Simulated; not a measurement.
Molecular dynamics of ScF₃

Input file:

```yaml
crystal:
  lattice:
    - [-5.14581, -2.970935, 4.848582]
    - [5.14581, -2.970935, 4.848582]
    - [0.0, 5.94187, 4.848582]
  atoms:
    - { symbol: Sc, position: [0.00367557, -0.02904592, 0.04835515] }
    - { symbol: Sc, position: [0.47065015, 0.49536879, 0.54239642] }
    - { symbol: F, position: [0.37364417, 0.72653043, 0.5658325] }
    - { symbol: F, position: [0.56305115, 0.37688344, 0.78667447] }
    - { symbol: F, position: [0.7131161, 0.54679931, 0.48984362] }
    - { symbol: F, position: [0.48632693, 0.24778603, 0.50167236] }
    - { symbol: F, position: [0.4435576, 0.53796524, 0.27532943] }
    - { symbol: F, position: [0.20980032, 0.41013628, 0.63379698] }
    - { symbol: Sc, position: [0.50799004, 0.47787593, 0.03206901] }
    - { symbol: Sc, position: [-0.02070539, -0.01478775, 0.55430468] }
    - { symbol: F, position: [0.92055165, 0.22344176, 0.63289286] }
    - { symbol: F, position: [0.07117394, 0.92231754, 0.80106502] }
    - { symbol: F, position: [0.21626705, 0.04565641, 0.46042701] }
    - { symbol: F, position: [0.0076049, 0.73521997, 0.46353643] }
    - { symbol: F, position: [0.92813212, 0.05782054, 0.29577154] }
    - { symbol: F, position: [0.70206294, 0.91567786, 0.5973096] }
    - { symbol: Sc, position: [0.46082763, -0.02315072, 0.55161027] }
    - { symbol: Sc, position: [0.00382517, 0.46685741, 0.06023217] }
    - { symbol: F, position: [0.93932848, 0.72857218, 0.10931002] }
    - { symbol: F, position: [0.06536266, 0.40744973, 0.30010278] }
    - { symbol: F, position: [0.25073661, 0.51121574, 0.9880929] }
    - { symbol: F, position: [0.07365322, 0.24767479, 1.01008364] }
    - { symbol: F, position: [0.85421014, 0.52143039, 0.81088169] }
    - { symbol: F, position: [0.75332406, 0.43740818, 0.15540628] }
    - { symbol: Sc, position: [-0.04763693, 0.48491795, 0.56016944] }
    - { symbol: Sc, position: [0.49767257, -0.02196348, 0.04483684] }
    - { symbol: F, position: [0.46221013, 0.23612838, 0.10312684] }
    - { symbol: F, position: [0.52332788, 0.92910427, 0.30406842] }
    - { symbol: F, position: [0.76269843, 0.03105038, 1.00158298] }
    - { symbol: F, position: [0.54427523, 0.74592633, 0.93826847] }
    - { symbol: F, position: [0.41719825, 0.03928004, 0.82273372] }
    - { symbol: F, position: [0.26283119, 0.87113576, 0.07777131] }
basis:
  ecutwfc: 420.0
kpoints:
  mp_grid: { grid: [2, 2, 2] }
hamiltonian:
  xc: pbe
scf:
  occupations: { method: fermi_dirac, width: 0.05 }
  lower_state_search: "off"
md:
  timestep: 2
  n_steps: 400
  ensemble: nve
  temperature: 910.0
  initial_velocities: maxwell_boltzmann
  seed: 209808
```

Launched with:

```bash
$ dft run input.yaml --threads 4 --pin off --max-ram 10240MiB --backend cpu --events-out ev --progress --plain --runs-dir out
```

It goes on from the last frame of an earlier run, with new velocities.

Output, in part (step lines):

```
md step     0: t =     0.00 fs  T =   910.0 K  F+E_penalty+E_count = -36543.38252876 eV  E_kin = 3.646425 eV  conserved = -36539.73610419 eV  (8 SCF iters)
md step     1: t =     2.00 fs  T =   958.3 K  F+E_penalty+E_count = -36543.57937857 eV  E_kin = 3.839959 eV  conserved = -36539.73941960 eV  (8 SCF iters)
md step     2: t =     4.00 fs  T =   992.7 K  F+E_penalty+E_count = -36543.71916094 eV  E_kin = 3.977753 eV  conserved = -36539.74140822 eV  (9 SCF iters)
md step     3: t =     6.00 fs  T =  1005.1 K  F+E_penalty+E_count = -36543.76899947 eV  E_kin = 4.027391 eV  conserved = -36539.74160846 eV  (9 SCF iters)
md step     4: t =     8.00 fs  T =   994.0 K  F+E_penalty+E_count = -36543.72317466 eV  E_kin = 3.982928 eV  conserved = -36539.74024640 eV  (9 SCF iters)
md step     5: t =    10.00 fs  T =   963.9 K  F+E_penalty+E_count = -36543.60042184 eV  E_kin = 3.862535 eV  conserved = -36539.73788661 eV  (5 SCF iters)
md step     6: t =    12.00 fs  T =   923.5 K  F+E_penalty+E_count = -36543.43559063 eV  E_kin = 3.700430 eV  conserved = -36539.73516089 eV  (4 SCF iters)
md step     7: t =    14.00 fs  T =   882.7 K  F+E_penalty+E_count = -36543.26972990 eV  E_kin = 3.537073 eV  conserved = -36539.73265653 eV  (4 SCF iters)
[... lines left out ...]
md step   400: t =   800.00 fs  T =   923.3 K  F+E_penalty+E_count = -36543.43669952 eV  E_kin = 3.699740 eV  conserved = -36539.73695976 eV  (8 SCF iters)
```

The steps, from the saved trajectory:

```
time (fs)  T (K)  potential energy less start (eV)  conserved less start (meV/atom)
        0    910                             0.000                             0.00
       26    919                            -0.035                             0.02
       52    798                             0.453                             0.11
       78    858                             0.211                             0.04
      104   1033                            -0.495                            -0.09
      130    799                             0.445                             0.00
      156    786                             0.500                             0.14
      182    873                             0.151                             0.10
      208    891                             0.075                            -0.04
      234    954                            -0.180                            -0.10
      260    873                             0.145                            -0.05
      286    878                             0.129                             0.02
      312    901                             0.040                             0.06
      338    794                             0.472                             0.17
      364    748                             0.654                             0.19
      390    908                             0.011                             0.14
      416    944                            -0.133                             0.05
      442    674                             0.951                             0.20
      468    700                             0.848                             0.21
      494    882                             0.115                             0.11
      520    956                            -0.184                             0.02
      546    750                             0.648                             0.18
      572    869                             0.165                             0.02
      598    961                            -0.201                             0.04
      624   1013                            -0.414                             0.00
      650    836                             0.298                             0.06
      676    943                            -0.133                             0.00
      702    895                             0.060                             0.02
      728    810                             0.404                             0.07
      754    728                             0.733                             0.15
      780    950                            -0.160                            -0.01
```

All steps were run. The conserved energy stayed within 0.27 meV per atom of its start (net change -0.027 meV per atom), so the integration is sound. A run of 0.8 ps of so small a system gives no equilibrium averages.

Mean squared displacements from the first frame to the last, about the centre of mass: Sc 0.12 Å², F 0.30 Å².

Last frame:

```xyz
32
Lattice="-5.1458 -2.9709 4.8486 5.1458 -2.9709 4.8486 0.0000 5.9419 4.8486" Properties=species:S:1:pos:R:3
Sc 0.155 0.455 0.034
Sc -0.203 0.375 7.435
F 1.168 0.141 8.725
F -0.627 2.135 8.260
F -1.231 -0.895 8.555
F -1.867 0.621 6.209
F 0.573 -1.106 6.357
F 0.640 1.582 5.902
Sc 0.022 -2.689 4.807
Sc -0.174 3.248 2.314
F -3.874 -0.008 8.451
F 4.893 2.099 8.414
F -1.271 2.249 3.695
F 3.405 0.984 6.231
F -4.363 -0.979 5.971
F 0.646 -1.173 10.969
Sc -2.765 1.848 4.939
Sc 2.524 -1.211 2.588
F -0.750 -4.356 8.420
F 1.854 0.325 3.650
F 1.804 3.240 8.527
F 1.149 4.989 5.997
F -1.894 0.559 10.684
F -1.453 -2.833 6.081
Sc 2.231 1.925 5.031
Sc -2.321 -1.092 2.504
F -0.548 -1.064 3.568
F 2.439 -2.777 8.657
F -3.352 3.581 8.525
F 1.334 2.404 11.152
F -2.057 3.342 5.905
F 3.678 -2.592 6.132
```

Run time: 21 min on 4 threads of Intel(R) Xeon(R) 6975P-C (Granite Rapids), on a shared host, peak memory 2.2 GiB.
